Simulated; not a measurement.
Wanted: the native input for a run.

- Task: band structure
- Functional: r2SCAN
- Potentials or basis: all-electron LAPW, scalar-relativistic
- Cutoff: 312 eV (chosen from the basis error)
- Basis error allowed: 0.002 eV/atom
- k mesh: 6 × 6 × 6
- Occupations: fermi-dirac, width 0.05 eV
- Spin: no spin polarisation

KZrO3:

```
Zr K O
1.0
     4.23829    0.00000    0.00000
     0.00000    4.23829    0.00000
     0.00000    0.00000    4.23829
Zr K O
1 1 3
Direct
  0.50000 0.50000 0.50000
  0.00000 0.00000 0.00000
  0.00000 0.50000 0.50000
  0.50000 0.00000 0.50000
  0.50000 0.50000 0.00000
```

The cell comes from a database or a generator and needn't be the stable form of this composition.

The input as run:

input.yaml

```yaml
crystal:
  lattice:
    - [4.238285, 0.0, 0.0]
    - [0.0, 4.238285, 0.0]
    - [0.0, 0.0, 4.238285]
  atoms:
    - { symbol: Zr, position: [0.5, 0.5, 0.5] }
    - { symbol: K, position: [0.0, 0.0, 0.0] }
    - { symbol: O, position: [0.0, 0.5, 0.5] }
    - { symbol: O, position: [0.5, 0.0, 0.5] }
    - { symbol: O, position: [0.5, 0.5, 0.0] }
kpoints:
  mp_grid: { grid: [6, 6, 6] }
  band_path:
    path:
      - [0.0, 0.0, 0.0]
      - [0.0, 0.5, 0.0]
      - [0.5, 0.5, 0.0]
      - [0.0, 0.0, 0.0]
      - [0.5, 0.5, 0.5]
      - [0.0, 0.5, 0.0]
    npoints: 6
scf:
  occupations: { method: fermi_dirac, width: 0.05 }
hamiltonian:
  xc: r2scan
  pseudopotentials: { kind: all_electron, lapw: { basis_error: 0.002 } }
output:
  forces: true
  stress: true
  eigenvalues: true
```

Potentials or basis: all-electron LAPW, scalar-relativistic.

Run with:

```bash
$ dft run input.yaml --threads 4 --pin off --max-ram 12288MiB --backend cpu --events-out ev --progress --plain --runs-dir out
```

Results of the run:

```
Pressure                : -5.0 GPa
Band gap along the path : none (metal or under the smearing width)
```

Caveat: an odd number of electrons without spin polarisation forces a metal; a magnetic or distorted state may lie lower.

Run time: 9.8 s on 4 threads of Intel(R) Xeon(R) Platinum 8375C CPU @ 2.90GHz (Ice Lake), on a shared host, peak memory 0.58 GiB.
